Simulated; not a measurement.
# CsGd3S: a trial structure relaxed

The task: take a trial cell of CsGd3S to zero force and stress.

Program: an electronic-structure code. Level of theory: DFT PBE, scalar-relativistic, plane waves, PAW. These are calculated values, not measurements.

## Step 1: The starting structure

The structure is cubic, space group Pm-3m (No. 221). Conventional cell: a = 5.184 Å, b = 5.184 Å, c = 5.184 Å, α = 90.00°, β = 90.00°, γ = 90.00°. Around Cs (site symmetry m-3m) lie 12 Gd at 3.67 Å. Around Gd (site symmetry 4/mmm) lie 2 S at 2.59 Å. S (site symmetry m-3m) is surrounded by 6 Gd at 2.59 Å.

As a file:

```
CELL_PARAMETERS angstrom
5.18362 0.00000 0.00000
0.00000 5.18362 0.00000
0.00000 0.00000 5.18362
ATOMIC_POSITIONS crystal
Cs 0.00000 0.00000 0.00000
Gd 0.00000 0.50000 0.50000
Gd 0.50000 0.50000 0.00000
Gd 0.50000 0.00000 0.50000
S 0.50000 0.50000 0.50000
```

Recipe of the guess: species swapped into a database cell of Mn3ZnC (Pm-3m, No. 221), with Gd on the Mn sites, Cs on the Zn sites and S on the C sites. Lengths come from tabulated atomic sizes and are only a guess.

## Step 2: The guess as it stands, on a coarse mesh

Input file input.yaml:

```yaml
crystal:
  lattice:
    - [5.18362036, 0.0, 0.0]
    - [0.0, 5.18362036, 0.0]
    - [0.0, 0.0, 5.18362036]
  atoms:
    - { symbol: Cs, position: [0.0, 0.0, 0.0] }
    - { symbol: Gd, position: [0.0, 0.5, 0.5], spin: 7.0 }
    - { symbol: Gd, position: [0.5, 0.5, 0.0], spin: 7.0 }
    - { symbol: Gd, position: [0.5, 0.0, 0.5], spin: 7.0 }
    - { symbol: S, position: [0.5, 0.5, 0.5] }
basis:
  ecutwfc: 420
kpoints:
  mp_grid: { grid: [4, 4, 4] }
hamiltonian:
  xc: pbe
scf:
  occupations: { method: gaussian, width: 0.1 }
  lower_state_search: "off"
output:
  forces: true
  stress: true
  eigenvalues: true
  populations: true
magnetization:
  spin_polarized: true
```

Run with:

```sh
dft run input.yaml --threads 1 --pin off --max-ram 2560MiB --backend cpu --events-out ev --progress --plain --runs-dir out
```

Standard output, cut to the lines that bear on the results:

```text
Warning: RAYON_NUM_THREADS=1 ignored (pool sized by the plan → 1); use --threads N
Gd: projections on atomic orbitals take those of the free atom [Kr 4d10] 4f7 5s2 5p6 5d1 6s2, of charge +0.00 (hamiltonian.pseudopotentials.projection_atoms); the dataset's partial waves leave at most 2.5e-4 of an orbital's norm unspanned inside its sphere
[...]
Pseudopotentials: kind: paw
Pseudopotential: Cs, paw, valence charge 9, recommended cutoff 420 eV (normal), Cs.paw
Pseudopotential: Gd, paw, valence charge 18, recommended cutoff 420 eV (normal), Gd.paw
Pseudopotential: S, paw, valence charge 6, recommended cutoff 420 eV (normal), S.paw
Functional definition: PBE
[...]
Crystal: 5 atoms, lattice volume = 139.283 Å³
Basis set: ecut = 420 eV, 2777 PW (Γ), exchange–correlation on 72×72×72 points (8 copies of the dense FFT grid, shifted against one another)
Bands: 54, of which v1, the nominal top of the filled ones, is band 35 counted from 1 (34 counted from 0)
Symmetry: 48 space group operations
Space group: Pm-3m (ITA 221), of the structure as read, at distance tolerance 5.2e-5 Å
Magnetic group: BNS 221.92 (UNI 1594), of the structure as read, at distance tolerance 5.2e-5 Å
k-points: 10 of 64
[...]
Starting moments: Σ|m| = 21 μB on 3 of 5 sites
[...]
SCF converged after 18 iterations
Magnetization: 22.8172 μB (45.9086 up, 23.0914 down)
Absolute magnetization: 22.8368 μB (∫|ρ↑−ρ↓|, with the PAW one-centre terms)
Spin contamination: 0.0308 ħ² per cell (⟨S²⟩ above its minimum at these occupations)
Per-site moments (μB) at R_I (Å): [(0.13800781966510237, 1.5119664069067194), (6.974062554806846, 1.0691216992500001), (6.9740625548068405, 1.0691216992500001), (6.974062554806843, 1.0691216992500001), (0.013164710946585317, 1.0691216992500001)]
Free energy (F): -34569.921168 eV
[...]
E sigma→0 (E₀):  -34569.907471 eV
Entropy (-TS):   -0.027394 eV (-5.479 meV/atom)
Fermi energy:    12.687499 eV
[...]
--- Forces (eV/Å), atoms counted from 1 ---
  atom   1  Cs    -0.00000000    -0.00000000    -0.00000000
  atom   2  Gd     0.00000000     0.00000000     0.00000000
  atom   3  Gd     0.00000000    -0.00000000    -0.00000000
  atom   4  Gd     0.00000000    -0.00000000     0.00000000
  atom   5  S      0.00000000    -0.00000000    -0.00000000
[...]
--- Stress (GPa, compression-positive) ---
       10.209764       0.000000       0.000000
        0.000000      10.209764       0.000000
        0.000000       0.000000      10.209764
  P = ⅓ Tr σ = 10.2098 GPa (102.098 kbar)
--- Band table (eV; the first three rows and the last of 20) ---
[...]
--- Löwdin populations: 5 sites ---
  site symbol       q [e]    m [muB]
     0     Cs      8.2295     0.1092
     1     Gd     18.1352     7.5310
     2     Gd     18.1352     7.5310
     3     Gd     18.1352     7.5310
     4      S      5.8766    -0.0033
  spilling = 0.007076 (of n_electrons = 69.000000)
```

Wall time 8.8 s (1 thread of Intel Xeon 6975P-C (Granite Rapids), shared host); peak memory 0.54 GiB.

Per atom:

```
atom  moment in the atom's sphere (μB)  Löwdin electrons
 Cs1                              0.14              8.23
 Gd2                              6.97             18.14
 Gd3                              6.97             18.14
 Gd4                              6.97             18.14
  S5                              0.01              5.88
```

The Löwdin counts miss 0.49 of the 69 electrons, which the atomic orbitals do not span, so they are no charges.

The probe gives pressure 10.2 GPa, largest force 0.00 eV/Å, gap on this mesh none (metal). A cheap, loose relaxation comes first.

## Step 3: Coarse relaxation

Edit input.yaml of step 2 so:

```diff
@@ -27 +27,6 @@
   spin_polarized: true
+relax:
+  adjacent_minimum: "off"
+  f_tol: 0.04
+  max_steps: 70
+  cell: { stress_tol: 0.4 }
```

Run with:

```sh
dft run input.yaml --threads 1 --pin off --max-ram 2560MiB --backend cpu --events-out ev --progress --plain --runs-dir out
```

Standard output:

```text
Warning: RAYON_NUM_THREADS=1 ignored (pool sized by the plan → 1); use --threads N
Gd: projections on atomic orbitals take those of the free atom [Kr 4d10] 4f7 5s2 5p6 5d1 6s2, of charge +0.00 (hamiltonian.pseudopotentials.projection_atoms); the dataset's partial waves leave at most 2.5e-4 of an orbital's norm unspanned inside its sphere
Engine: dft, x86_64-unknown-linux-gnu
[... 5 set-up lines as earlier in the session ...]
  parameter kappa = 0.804
  parameter beta = 0.06672455060314922
  exchange = pbe_x(kappa = kappa, mu = beta*pi^2/3)
  correlation = pbe_c(beta = beta)
Crystal: 5 atoms, lattice volume = 139.283 Å³
Basis set: ecut = 420 eV, 2777 PW (Γ), exchange–correlation on 72×72×72 points (8 copies of the dense FFT grid, shifted against one another)
Bands: 54, of which v1, the nominal top of the filled ones, is band 35 counted from 1 (34 counted from 0)
[... 2 set-up lines as earlier in the session ...]
Magnetic group: BNS 221.92 (UNI 1594), of the structure as read, at distance tolerance 5.2e-5 Å
k-points: 10 of 64
Non-local potential: Cs, projectors of the file, l = 0: 3, l = 1: 2, l = 2: 2, l = 3: 2
Non-local potential: Gd, projectors of the file, l = 0: 3, l = 1: 2, l = 2: 2, l = 3: 3
Non-local potential: S, projectors of the file, l = 0: 2, l = 1: 2, l = 2: 2
PAW form: soft (Blöchl's): semilocal exchange-correlation on the pseudo side does not see the compensation charge
PAW one-centre angular grid: Cs, 194 points (default); XC on 64 Gauss nodes
PAW one-centre angular grid: Gd, 590 points (default); XC on 64 Gauss nodes
PAW one-centre angular grid: S, 110 points (default); XC on 64 Gauss nodes
Initial density: superposition of atomic densities (chi_scale 0.1, normalization cell, long waves kept (reshape's long-wave potential 0.00 eV rms))
Starting moments: Σ|m| = 21 μB on 3 of 5 sites
Initial wavefunctions: pseudopotential atomic-orbital guess
Functional: x = pbe(κ = 0.804, μ = 0.2195149727645171), c = pbe(β = 0.06672455060314922)
iter 1 solved again at ethr=2.23e-3 eV; its pass at ethr=3.10e-3 eV (dr2=1.54e0 eV) is discarded
SCF iter   1: F=—  HF=-34562.237774 eV  |F-HF|=—  |Δ(HF+E_count)|=         —  Δρ=2.31e-1 (↑1.99e-1 ↓2.31e-1)  dr2=1.60e0  dr2_m=5.90e1  M=23.842 μB ∫|m|=23.878 μB  β_m=1.00  ethr=2.23e-3  ⟨swp⟩=1.0  Hψ=5752  notcnv=0
preconditioner: auto → Kerker (q_TF=auto, 2.427 Å⁻¹)  [metal: Δε(μ)=0.038 eV  Ē_g=10.736 eV  σ=0.100 eV  W_gap=0.21  n_scr=32 (ndim 8)  ℏωp=25.0 eV  f_vac=0.000  D(μ)=8.74/eV (n_scr^D=80)]
spin=Collinear: Kerker preconditioning applied to the charge; magnetization (m = ρ↑ − ρ↓) channel mixes plain (no charge-response kernel on spin).
SCF iter   2: F=—  HF=-34551.348759 eV  |F-HF|=—  |Δ(HF+E_count)|=    1.09e1  Δρ=1.86e-2 (↑1.14e-2 ↓1.86e-2)  dr2=1.09e0  dr2_m=1.12e-1  M=22.396 μB ∫|m|=22.450 μB  β_m=0.30  ethr=2.23e-3  ⟨swp⟩=3.1  Hψ=2747  notcnv=0
SCF iter   3: F=—  HF=-34561.472117 eV  |F-HF|=—  |Δ(HF+E_count)|=    1.01e1  Δρ=3.61e-2 (↑6.09e-3 ↓3.61e-2)  dr2=1.48e0  dr2_m=4.99e-1  M=23.467 μB ∫|m|=23.508 μB  β_m=1.00  ethr=1.59e-3  ⟨swp⟩=3.0  Hψ=2352  notcnv=0  defer=48
SCF iter   4: F=—  HF=-34564.779245 eV  |F-HF|=—  |Δ(HF+E_count)|=    3.31e0  Δρ=1.38e-2 (↑1.07e-2 ↓1.38e-2)  dr2=9.28e-1  dr2_m=3.75e-3  M=23.284 μB ∫|m|=23.321 μB  β_m=1.00  ethr=1.59e-3  ⟨swp⟩=2.1  Hψ=1754  notcnv=0  defer=55
SCF iter   5: F=—  HF=-34567.303825 eV  |F-HF|=—  |Δ(HF+E_count)|=    2.52e0  Δρ=7.03e-3 (↑7.03e-3 ↓4.23e-3)  dr2=2.39e-1  dr2_m=3.31e-3  M=23.028 μB ∫|m|=23.062 μB  β_m=0.30  ethr=1.35e-3  ⟨swp⟩=2.8  Hψ=1981  notcnv=0  defer=61
SCF iter   6: F=—  HF=-34568.611296 eV  |F-HF|=—  |Δ(HF+E_count)|=    1.31e0  Δρ=3.58e-3 (↑3.58e-3 ↓2.26e-3)  dr2=2.30e-2  dr2_m=9.28e-3  M=22.916 μB ∫|m|=22.946 μB  β_m=0.30  ethr=3.46e-4  ⟨swp⟩=2.1  Hψ=1734  notcnv=0  defer=68
SCF iter   7: F=—  HF=-34569.278734 eV  |F-HF|=—  |Δ(HF+E_count)|=   6.67e-1  Δρ=3.33e-3 (↑1.40e-3 ↓3.33e-3)  dr2=5.47e-3  dr2_m=6.23e-3  M=22.875 μB ∫|m|=22.903 μB  β_m=0.30  ethr=3.34e-5  ⟨swp⟩=2.2  Hψ=2085  notcnv=0  defer=67
SCF iter   8: F=—  HF=-34569.598977 eV  |F-HF|=—  |Δ(HF+E_count)|=   3.20e-1  Δρ=1.57e-3 (↑1.57e-3 ↓1.09e-3)  dr2=4.30e-3  dr2_m=1.55e-3  M=22.909 μB ∫|m|=22.935 μB  β_m=1.00  ethr=7.92e-6  ⟨swp⟩=2.0  Hψ=1934  notcnv=0  defer=67
SCF iter   9: F=—  HF=-34569.762941 eV  |F-HF|=—  |Δ(HF+E_count)|=   1.64e-1  Δρ=8.38e-4 (↑8.21e-4 ↓8.38e-4)  dr2=3.79e-3  dr2_m=6.56e-5  M=22.866 μB ∫|m|=22.889 μB  β_m=0.30  ethr=6.22e-6  ⟨swp⟩=2.0  Hψ=1924  notcnv=0  defer=68
SCF iter  10: F=—  HF=-34569.840735 eV  |F-HF|=—  |Δ(HF+E_count)|=   7.78e-2  Δρ=6.17e-4 (↑6.17e-4 ↓4.11e-4)  dr2=8.50e-4  dr2_m=8.67e-5  M=22.853 μB ∫|m|=22.875 μB  β_m=0.30  ethr=5.49e-6  ⟨swp⟩=2.0  Hψ=1646  notcnv=0  defer=68
Mixer restart at iter 10: flushing history
spin-set hold released at iteration 10 (site moments contracting): the magnetisation degrees of freedom join the quasi-Newton model from the next iteration; the mixer history was flushed
SCF iter  11: F=—  HF=-34569.880418 eV  |F-HF|=—  |Δ(HF+E_count)|=   3.97e-2  Δρ=4.42e-4 (↑4.42e-4 ↓4.26e-4)  dr2=6.54e-4  dr2_m=5.79e-5  M=22.850 μB ∫|m|=22.871 μB  β_m=0.65  ethr=1.23e-6  ⟨swp⟩=2.0  Hψ=1613  notcnv=0  defer=68
SCF iter  12: F=—  HF=-34569.921471 eV  |F-HF|=—  |Δ(HF+E_count)|=   4.11e-2  Δρ=8.69e-4 (↑2.98e-4 ↓8.69e-4)  dr2=1.90e-3  dr2_m=1.13e-4  M=22.847 μB ∫|m|=22.867 μB  β_m=0.66  ethr=9.48e-7  ⟨swp⟩=2.0  Hψ=1933  notcnv=0  defer=68
SCF iter  13: F=—  HF=-34569.921353 eV  |F-HF|=—  |Δ(HF+E_count)|=   1.18e-4  Δρ=4.67e-4 (↑1.49e-4 ↓4.67e-4)  dr2=3.41e-4  dr2_m=4.73e-5  M=22.825 μB ∫|m|=22.844 μB  β_m=0.56  ethr=9.48e-7  ⟨swp⟩=2.0  Hψ=1923  notcnv=0  defer=68
SCF iter  14: F=—  HF=-34569.921157 eV  |F-HF|=—  |Δ(HF+E_count)|=   1.97e-4  Δρ=8.10e-5 (↑7.50e-5 ↓8.10e-5)  dr2=4.91e-5  dr2_m=1.93e-6  M=22.830 μB ∫|m|=22.849 μB  β_m=0.63  ethr=4.94e-7  ⟨swp⟩=2.1  Hψ=1531  notcnv=0  defer=67
SCF iter  15: F=—  HF=-34569.921160 eV  |F-HF|=—  |Δ(HF+E_count)|=   2.88e-6  Δρ=6.58e-5 (↑3.65e-5 ↓6.58e-5)  dr2=6.37e-6  dr2_m=2.46e-6  M=22.824 μB ∫|m|=22.843 μB  β_m=0.82  ethr=7.12e-8  ⟨swp⟩=2.2  Hψ=1641  notcnv=0  defer=79
SCF iter  16: F=—  HF=-34569.921167 eV  |F-HF|=—  |Δ(HF+E_count)|=   7.82e-6  Δρ=1.11e-5 (↑1.01e-5 ↓1.11e-5)  dr2=6.29e-7  dr2_m=9.37e-8  M=22.819 μB ∫|m|=22.839 μB  β_m=0.90  ethr=9.24e-9  ⟨swp⟩=2.0  Hψ=1700  notcnv=0  defer=79
SCF iter  17: F=—  HF=-34569.921168 eV  |F-HF|=—  |Δ(HF+E_count)|=   5.77e-7  Δρ=9.18e-6 (↑3.76e-6 ↓9.18e-6)  dr2=2.37e-7  dr2_m=2.75e-8  M=22.818 μB ∫|m|=22.837 μB  β_m=0.95  ethr=9.12e-10  ⟨swp⟩=2.5  Hψ=1621  notcnv=0  defer=79
SCF iter  18: F=-34569.921168 eV  HF=-34569.921168 eV  |F-HF|=6.68e-9  |Δ(HF+E_count)|=   6.27e-8  Δρ=1.23e-6 (↑7.26e-7 ↓1.23e-6)  dr2=7.54e-9  dr2_m=1.47e-10  M=22.817 μB ∫|m|=22.836 μB  ethr=1.45e-10  ⟨swp⟩=12.3  Hψ=4768  notcnv=0
SCF 1 converged in 18 iterations: F = -34569.921168 eV  dr2 = 7.54e-9
relax step   1: F+E_penalty+E_count = -34569.92116812 eV  Δ(F+E_penalty+E_count) = +0.000e0 eV  max|allowed force component| = 3.255e-29 eV/Å  Δτ_max = 0.0000 Å  P = +10.210 GPa  Ω = 139.283 Å³  (18 SCF iters, dr2 threshold 1.00e-7 eV, accepted)
[... 22 lines left out ...]
relax step   2: F+E_penalty+E_count = -34570.72021588 eV  Δ(F+E_penalty+E_count) = -7.990e-1 eV  max|allowed force component| = 7.731e-30 eV/Å  Δτ_max = 0.0000 Å  P = +2.857 GPa  Ω = 160.663 Å³  energy of the carried Pulay correction = -3.078e-3 eV  (13 SCF iters, dr2 threshold 5.00e-7 eV, accepted)
[... 21 lines left out ...]
relax step   3: F+E_penalty+E_count = -34570.83692752 eV  Δ(F+E_penalty+E_count) = -1.167e-1 eV  max|allowed force component| = 8.756e-30 eV/Å  Δτ_max = 0.0000 Å  P = +0.885 GPa  Ω = 170.831 Å³  energy of the carried Pulay correction = -4.394e-3 eV  (13 SCF iters, dr2 threshold 5.00e-7 eV, accepted)
[... 19 lines left out ...]
relax step   4: F+E_penalty+E_count = -34570.84939169 eV  Δ(F+E_penalty+E_count) = -1.246e-2 eV  max|allowed force component| = 1.617e-29 eV/Å  Δτ_max = 0.0000 Å  P = -0.036 GPa  Ω = 175.826 Å³  energy of the carried Pulay correction = -5.010e-3 eV  (12 SCF iters, dr2 threshold 5.00e-7 eV, accepted)
[... 14 lines left out ...]
relax step   5: F+E_penalty+E_count = -34570.87311074 eV  Δ(F+E_penalty+E_count) = -2.372e-2 eV  max|allowed force component| = 1.818e-29 eV/Å  Δτ_max = 0.0000 Å  P = +0.242 GPa  Ω = 175.826 Å³  stress off target by 2.42e-1 GPa  SCF on the basis re-selected at this cell (its energy is not comparable with the rows above)  (8 SCF iters)
basis re-selected at this cell: Δ(F+E_penalty+E_count) = -2.372e-2 eV, ΔP = +0.278 GPa vs the last step (what re-selecting the basis moved, of the pressure what is left beyond the Pulay correction that the steps carried, after the strain that the cell walked since its last selection, with what the two solves' SCF thresholds leave and, on support functions, any second-order correction that the steps lacked; it is no measure of the basis error at this ecutwfc). The dense FFT grid was sized anew with the basis: this SCF ran on 40×40×40 points, the steps before it on 36×36×36, so part of this shift can come from that change (see relax.cell in the input reference). This SCF's stress stands 2.42e-1 GPa from its target on what of the cell is left free (relax.cell.stress_tol is 4.00e-1 GPa) and its largest allowed force component is 1.82e-29 eV/Å (relax.f_tol is 4.00e-2 eV/Å): within both
SCF converged after 8 iterations
Magnetization: 24.0566 μB (46.5283 up, 22.4717 down)
Absolute magnetization: 24.0865 μB (∫|ρ↑−ρ↓|, with the PAW one-centre terms)
Spin contamination: 0.0337 ħ² per cell (⟨S²⟩ above its minimum at these occupations)
Per-site moments (μB) at R_I (Å): [(0.1760772590867617, 1.6340679706461192), (7.120112032553238, 1.1554605429636111), (7.120112032553234, 1.1554605429636111), (7.120112032553238, 1.1554605429636111), (0.028520790195359594, 1.1554605429636111)]
Free energy (F): -34570.873111 eV
Harris-Foulkes:  -34570.873111 eV  (|F-HF|=2.18e-11)
Internal energy: -34570.822786 eV  (E = F + TS)
E sigma→0 (E₀):  -34570.847949 eV
Entropy (-TS):   -0.050324 eV (-10.065 meV/atom)
Fermi energy:    9.727865 eV
--- Per-component energies (eV) ---
  E_band       = -250.080428
  E_kinetic    = 1452.422596
  E_local      = -7928.169458  (includes V_loc(G=0)·N_el)
  E_nonlocal   = 939.658220
  E_hartree    = 3299.800159
  E_xc         = -967.531096
  E_vxc        = -968.232876  (∫ρ·V_xc dr)
  E_paw        = -25021.831464  (= ΣΔE_a)
  E_vpaw       = -345.360099  (= ΣTr[D̂ρ^β])
  E_aug_tail   = 0.000001  (compensation charges beyond the density's cutoff)
  E_ewald      = -6345.171745
  E_smearing   = -0.050324  (= −TS)
  E_closure    = 0.000000  (closes the sum)
  Σ components = -34570.873111   (vs F -34570.873111, Δ=0.00e0)
--- Forces (eV/Å), atoms counted from 1 ---
  atom   1  Cs     0.00000000     0.00000000     0.00000000
  atom   2  Gd     0.00000000    -0.00000000    -0.00000000
  atom   3  Gd    -0.00000000    -0.00000000    -0.00000000
  atom   4  Gd     0.00000000     0.00000000     0.00000000
  atom   5  S      0.00000000    -0.00000000     0.00000000
  max |Σ_I F_I| component: 2.48e-29 eV/Å
--- Stress (GPa, compression-positive) ---
        0.241504       0.000000      -0.000000
        0.000000       0.241504      -0.000000
       -0.000000      -0.000000       0.241504
  P = ⅓ Tr σ = 0.2415 GPa (2.415 kbar)
--- Band table (eV; the first three rows and the last of 20) ---
  k-point 0 ↑: bands = ["-35.8785", "-35.8595", "-35.8595", "-13.4639", "-13.4639", "-13.4639", "-13.3376", "-13.3376", "-13.3376", "-13.2542", "-13.2542", "-13.2542", "-12.5018", "-4.4122", "0.5098", "0.5098", "0.5098", "4.5818", "4.5818", "4.5818", "4.7792", "4.7792", "4.7792", "4.7801", "4.7801", "4.7801", "4.7832", "4.8229", "4.8229", "4.8229", "4.8425", "4.8425", "4.8626", "4.8626", "4.8626", "4.8701", "4.8701", "4.8701", "6.1557", "6.1557", "6.1557", "6.4651", "8.1285", "8.1285", "8.3492", "8.3492", "8.3492", "10.9917", "10.9917", "10.9917", "11.5079", "11.5079", "13.1875", "13.2704"]
[... 3 lines left out ...]
--- Relaxed structure (4 steps of the walk, 4 accepted, 1 SCFs on fresh bases) ---
  F+E_penalty+E_count = -34570.87311074 eV   max|allowed force component| = 1.818e-29 eV/Å   (the final SCF, on the basis selected at the relaxed cell)
  cell:  # Å, volume = 175.8262 Å³
    - [5.602232935581145, -1.9620411308444965e-33, 1.283953296258156e-34]
    - [-1.9620411308444965e-33, 5.602232935581145, 0.0]
    - [5.135813185032628e-34, 0.0, 5.602232935581145]
  atoms:
    - { symbol: Cs, position: [1.8143608601566898e-34, 1.1920288927647234e-35, 3.715414730690078e-36] }
    - { symbol: Gd, position: [8.050065249789448e-36, 0.5, 0.5] }
    - { symbol: Gd, position: [0.5, 0.5, 3.7154147307041565e-36] }
    - { symbol: Gd, position: [0.5, -6.65678472590859e-36, 0.5] }
    - { symbol: S, position: [0.5, 0.5, 0.5] }
--- Löwdin populations: 5 sites ---
  site symbol       q [e]    m [muB]
     0     Cs      8.5125     0.1177
     1     Gd     17.9572     7.9213
     2     Gd     17.9572     7.9213
     3     Gd     17.9572     7.9213
     4      S      6.1861    -0.0353
  spilling = 0.006227 (of n_electrons = 69.000000)
```

Wall time 46 s (1 thread of Intel Xeon 6975P-C (Granite Rapids), shared host); peak memory 0.62 GiB.

Step by step:

```csv
step,energy from step 1 (eV/cell),largest force component (eV/Å),pressure (GPa),volume (Å³)
1,0.0000,0.0000,10.21,139.28
2,-0.7990,0.0000,2.86,160.66
3,-0.9158,0.0000,0.89,170.83
4,-0.9282,0.0000,-0.04,175.83
5,-0.9519,0.0000,0.24,175.83
```

Step 1 is the start. Step 5 repeats the geometry before it on a plane-wave basis chosen anew for that cell, so its energy need not be comparable with the rows above.

|  | before | after | change |
| --- | --- | --- | --- |
| a (Å) | 5.184 | 5.602 | +8.1 % |
| b (Å) | 5.184 | 5.602 | +8.1 % |
| c (Å) | 5.184 | 5.602 | +8.1 % |
| volume (Å³/atom) | 27.86 | 35.17 | +26.2 % |
| shortest distance (Å) | 2.592 | 2.801 | +8.1 % |
| space group (0.01 Å) | Pm-3m | Pm-3m | same |

The run keeps the 48 symmetry operations of the start, so it could not have lowered the symmetry.

By site:

```
atom  moment in the atom's sphere (μB)  Löwdin electrons
 Cs1                              0.18              8.51
 Gd2                              7.12             17.96
 Gd3                              7.12             17.96
 Gd4                              7.12             17.96
  S5                              0.03              6.19
```

The Löwdin counts miss 0.43 of the 69 electrons, which the atomic orbitals do not span, so they are no charges.

(Part 1 of 2 ends here.)
